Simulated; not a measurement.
# CH3F3HfSe: one molecule under many settings, part 2 of 2

Gaussian basis; the settings change from run to run. The steps go on from the part before.

### Step 7. wPBEh/def2-SVPD

Options: charge +1, multiplicity 2, restricted open-shell orbitals, atoms shaken by 0.03 Å.

in.yaml

```yaml
crystal:
  periodic: [false, false, false]
  atoms:
    - {symbol: C, position_ang: [-0.047112, -1.289259, 1.089404]}
    - {symbol: Se, position_ang: [1.491467, -0.632569, 0.066409]}
    - {symbol: Hf, position_ang: [0.175850, 1.209574, -1.066445]}
    - {symbol: F, position_ang: [-1.274687, 0.429893, -2.055489]}
    - {symbol: F, position_ang: [1.336235, 2.230118, -2.171092]}
    - {symbol: F, position_ang: [-0.664999, 2.286301, 0.320617]}
    - {symbol: H, position_ang: [-0.743880, -1.732404, 0.377496]}
    - {symbol: H, position_ang: [0.276058, -2.017678, 1.782301]}
    - {symbol: H, position_ang: [-0.597983, -0.479720, 1.586904]}
basis:
  gaussian: {orbitals: def2-SVPD}
total_charge: 1
magnetization: {spin_polarized: false, initial_magnetization: 1}
hamiltonian: {xc: {name: wPBEh}}
output: {forces: true}
```

Started as:

```sh
dft run in.yaml --threads 4 --pin off --events-out ev --progress --plain --max-ram 11315MiB
```

Log, cut to the lines that bear on the results:

```text
Functional definition: wPBEh
  name "wPBEh"
  cite "Heyd, Scuseria & Ernzerhof, J. Chem. Phys. 118, 8207 (2003) doi:10.1063/1.1564060"
  cite "Krukau, Vydrov, Izmaylov & Scuseria, J. Chem. Phys. 125, 224106 (2006) doi:10.1063/1.2404663"
  cite "Heyd & Scuseria, J. Chem. Phys. 120, 7274 (2004) doi:10.1063/1.1668634"
  cite "Ernzerhof & Perdew, J. Chem. Phys. 109, 3313 (1998) doi:10.1063/1.476928"
  cite "Perdew, Burke & Ernzerhof, Phys. Rev. Lett. 77, 3865 (1996) doi:10.1103/PhysRevLett.77.3865"
  parent pbe
[...]
1813 factors; integrals over basis functions are off by at most 9.6e-4 eV
169 factors; integrals over basis functions are off by at most 5.1e-7 eV
[...]
mean field -75860.43917252 eV, -2787.8197195374 hartree, gradient 1.9e-5 eV, S^2 0.750000; 4 other end points of the search recorded, 0 dependent functions left out
[...]
reference -75860.43926001 eV, -2787.8197227528 hartree; 41, 40 occupied and 148, 149 virtual orbitals, 1813 factors
Total energy: -75860.43926001 eV, -2787.8197227528 hartree
Atom 0 at    -0.047112    -1.289259     1.089404 Å, force    -0.337584     1.132840    -0.872533 eV/Å
Atom 1 at     1.491467    -0.632569     0.066409 Å, force     1.043137    -2.007839     1.420486 eV/Å
Atom 2 at     0.175850     1.209574    -1.066445 Å, force    -2.987894     3.282669    -1.196964 eV/Å
Atom 3 at    -1.274687     0.429893    -2.055489 Å, force     0.999373     0.156387     0.583620 eV/Å
Atom 4 at     1.336235     2.230118    -2.171092 Å, force    -0.221174    -0.450973     0.400240 eV/Å
Atom 5 at    -0.664999     2.286301     0.320617 Å, force     0.926211    -1.054127    -0.982760 eV/Å
Atom 6 at    -0.743880    -1.732404     0.377496 Å, force    -0.219620    -0.299708    -0.428636 eV/Å
Atom 7 at     0.276058    -2.017678     1.782301 Å, force     0.643360    -1.008631     0.973154 eV/Å
Atom 8 at    -0.597983    -0.479720     1.586904 Å, force     0.154189     0.249382     0.103394 eV/Å
Dipole moment:     0.371808    -1.178276     0.816427 e Å
```

Run time: 10 s. Hardware: 4 threads of Intel Xeon 6975P-C, shared host; peak memory 0.99 GiB.

Largest force 4.597 eV/Å.

### Step 8. PBE0-DH/def2-TZVPP

Set apart from the defaults: unrestricted orbitals, high accuracy.

in.yaml

```yaml
crystal:
  periodic: [false, false, false]
  atoms:
    - {symbol: C, position_ang: [-0.063150, -1.284766, 1.084489]}
    - {symbol: Se, position_ang: [1.500897, -0.615935, 0.077917]}
    - {symbol: Hf, position_ang: [0.147558, 1.227835, -1.064636]}
    - {symbol: F, position_ang: [-1.252318, 0.416678, -2.058304]}
    - {symbol: F, position_ang: [1.310575, 2.236508, -2.169128]}
    - {symbol: F, position_ang: [-0.659862, 2.284977, 0.290717]}
    - {symbol: H, position_ang: [-0.763537, -1.773524, 0.410915]}
    - {symbol: H, position_ang: [0.327440, -2.011900, 1.793339]}
    - {symbol: H, position_ang: [-0.547613, -0.479873, 1.634681]}
basis:
  gaussian: {orbitals: def2-TZVPP}
magnetization: {spin_polarized: true, initial_magnetization: 0}
hamiltonian: {xc: {name: PBE0-DH}}
accuracy: high
output: {forces: true}
```

The command is unchanged.

Log, cut to the lines that bear on the results:

```text
Functional definition: PBE0-DH
  name "PBE0-DH"
  cite "Brémond & Adamo, J. Chem. Phys. 135, 024106 (2011) doi:10.1063/1.3604569"
  cite "Perdew, Burke & Ernzerhof, Phys. Rev. Lett. 77, 3865 (1996) doi:10.1103/PhysRevLett.77.3865"
[...]
4574 factors; integrals over basis functions are off by at most 1.2e-6 eV
[...]
mean field -75878.69572968 eV, -2788.4906356386 hartree, gradient 2.8e-8 eV, S^2 0.000000; 0 other end points of the search recorded, 0 dependent functions left out
13 core orbitals not correlated: weight in the atoms' cores, before any rotation towards them, 1.000 or more for the frozen orbitals, at most 0.000 for the correlated occupied ones
reference -75878.69573232 eV, -2788.4906357356 hartree; 28, 28 occupied and 229, 229 virtual orbitals, 4574 factors
second order -50.11643672 eV of doubles, -0.00000000 eV of singles
[...]
Total energy: -75884.96028691 eV, -2788.7208538705 hartree
Atom 0 at    -0.063150    -1.284766     1.084489 Å, force     0.008104    -0.010898     0.005544 eV/Å
Atom 1 at     1.500897    -0.615935     0.077917 Å, force    -0.143438    -0.024279     0.061712 eV/Å
Atom 2 at     0.147558     1.227835    -1.064636 Å, force    -0.092669     0.078854    -0.038186 eV/Å
Atom 3 at    -1.252318     0.416678    -2.058304 Å, force     0.157821     0.102555     0.105872 eV/Å
Atom 4 at     1.310575     2.236508    -2.169128 Å, force    -0.138825    -0.107468     0.121680 eV/Å
Atom 5 at    -0.659862     2.284977     0.290717 Å, force     0.090557    -0.111118    -0.163043 eV/Å
Atom 6 at    -0.763537    -1.773524     0.410915 Å, force     0.098586     0.072507     0.088404 eV/Å
Atom 7 at     0.327440    -2.011900     1.793339 Å, force    -0.047443     0.102858    -0.101626 eV/Å
Atom 8 at    -0.547613    -0.479873     1.634681 Å, force     0.067307    -0.103011    -0.080357 eV/Å
Dipole moment:    -0.142892    -0.188579     0.200844 e Å
```

Wall time 78 s (4 threads of Intel Xeon 6975P-C, shared host); peak memory 3.3 GiB.

Largest force 0.217 eV/Å, dipole 1.49 D, ⟨S²⟩ 0.000.

### Step 9. PBE-QIDH/def2-TZVPP

This run has charge -1, multiplicity 2.

in.yaml: that of step 8 with these lines changed.

```diff
@@ -14,5 +14,4 @@
   gaussian: {orbitals: def2-TZVPP}
-magnetization: {spin_polarized: true, initial_magnetization: 0}
-hamiltonian: {xc: {name: PBE0-DH}}
-accuracy: high
-output: {forces: true}
+total_charge: -1
+magnetization: {spin_polarized: true, initial_magnetization: 1}
+hamiltonian: {xc: {name: PBE-QIDH}}
```

Launched as before.

Log, cut to the lines that bear on the results:

```text
Functional definition: PBE-QIDH
  name "PBE-QIDH"
  cite "Brémond, Sancho-García, Pérez-Jiménez & Adamo, J. Chem. Phys. 141, 031101 (2014) doi:10.1063/1.4890314"
  cite "Perdew, Burke & Ernzerhof, Phys. Rev. Lett. 77, 3865 (1996) doi:10.1103/PhysRevLett.77.3865"
[...]
1730 factors; integrals over basis functions are off by at most 7.1e-4 eV
[...]
mean field -75860.68748850 eV, -2787.8288449816 hartree, gradient 9.5e-6 eV, S^2 0.759138; 8 other end points of the search recorded, 0 dependent functions left out
13 core orbitals not correlated: weight in the atoms' cores, before any rotation towards them, 1.000 or more for the frozen orbitals, at most 0.000 for the correlated occupied ones
reference -75860.68750479 eV, -2787.8288455803 hartree; 29, 28 occupied and 228, 229 virtual orbitals, 1730 factors
second order -46.73378499 eV of doubles, -0.00000000 eV of singles
Total energy: -75876.26543312 eV, -2788.4013238874 hartree
```

Run time: 27 s. Hardware: 4 threads of Intel Xeon 6975P-C, shared host; peak memory 1.3 GiB.

⟨S²⟩ 0.759.

### Step 10. rPW86-PBE/ANO-RCC-VTZP

This run has a point charge of 2.00 e beside it, D3(BJ) dispersion.

in.yaml: that of step 9 with these lines changed.

```diff
@@ -13,5 +13,3 @@
 basis:
-  gaussian: {orbitals: def2-TZVPP}
-total_charge: -1
-magnetization: {spin_polarized: true, initial_magnetization: 1}
-hamiltonian: {xc: {name: PBE-QIDH}}
+  gaussian: {orbitals: ANO-RCC-VTZP, point_charges: [{charge: 2.00, position_ang: [4.076, -0.764, -0.703]}]}
+hamiltonian: {xc: {name: rPW86-PBE}, dispersion: d3bj}
```

Same command.

Log:

```text
Functional definition: rPW86-PBE
  name "rPW86-PBE"
  cite "Murray, Lee & Langreth, J. Chem. Theory Comput. 5, 2754 (2009) doi:10.1021/ct900365q"
  cite "Perdew, Burke & Ernzerhof, Phys. Rev. Lett. 77, 3865 (1996) doi:10.1103/PhysRevLett.77.3865"
  parent pbe
  exchange = rpw86_x
  correlation = pbe_c
2404 factors; their error is unknown
mean field evaluation 1: about -485843.5259 eV, gradient 1.1e2 eV
mean field evaluation 2: about -485560.7141 eV, gradient 4.5e2 eV
mean field evaluation 4: about -485856.4912 eV, gradient 3.5e1 eV
mean field evaluation 8: about -485858.5774 eV, gradient 1.1e0 eV
mean field evaluation 16: about -485858.5316 eV, gradient 1.9e-3 eV
mean field -485858.53164624 eV, -17854.9717112582 hartree, gradient 3.3e-5 eV, S^2 0.000000; 1 other end points of the search recorded, 0 dependent functions left out
reference -485858.53184402 eV, -17854.9717185267 hartree; 71, 71 occupied and 238, 238 virtual orbitals, 2404 factors
Total energy: -485858.73457017 eV, -17854.9791685753 hartree
Relativity: scalar
```

Wall time 13 s (4 threads of Intel Xeon 6975P-C, shared host); peak memory 1.2 GiB.

### Step 11. All runs side by side

| level | charge | multiplicity | geometry | functions | energy (eV) | time |
| --- | --- | --- | --- | --- | --- | --- |
| B3LYP5/ANO-RCC-VTZP | 0 | 1 | relaxed | 309 | -485724.435 | 22 s |
| rPW86-PBE/def2-TZVPD | -1 | 2 | shaken | 284 | -75944.995 | 22 s |
| PBE0/def2-mTZVPP | 0 | 1 | relaxed | 178 | -75887.565 | 2.5 s |
| wPBEh/def2-TZVPD | 0 | 1 | relaxed | 284 | -75888.914 | 7.5 s |
| B2PLYP/ANO-RCC-VTZP | 0 | 1 | relaxed | 309 | -485636.509 | 60 s |
| wPBEh/def2-SVPD | 1 | 2 | shaken | 189 | -75860.439 | 10 s |
| PBE0-DH/def2-TZVPP | 0 | 1 | relaxed | 270 | -75884.960 | 78 s |
| PBE-QIDH/def2-TZVPP | -1 | 2 | relaxed | 270 | -75876.265 | 27 s |
| rPW86-PBE/ANO-RCC-VTZP | 0 | 1 | relaxed, point charge | 309 | -485858.735 | 13 s |

### Step 12. What came out

What follows sums up all 2 parts.

| quantity | value |
| --- | --- |
| runs | 9 |
| quickest | PBE0/def2-mTZVPP, 2.5 s |
| slowest | PBE0-DH/def2-TZVPP, 78 s |
| spread of total energies, same state and geometry | 409839.5 eV |
| dipole, same state and geometry | 1.49 to 1.67 D |

**Reading.** Run time spans a factor of 32, from PBE0/def2-mTZVPP to PBE0-DH/def2-TZVPP. The jobs differ in tasks and options as well as level. Total energies at one charge and spin differ by 409839 eV between levels, so only differences within one level mean anything. Some of these runs are scalar-relativistic and others not, which shifts the totals of all-electron atoms past neon by eV; core potentials, where a basis has them, take the core out of the total altogether. At the PBE0-D4/def2-TZVP geometry and in the same state, runs without warnings or point charges leave forces up to 0.45 eV/Å (B3LYP5/ANO-RCC-VTZP). At that geometry and state the dipole changes by 12 % between the lowest and highest value.
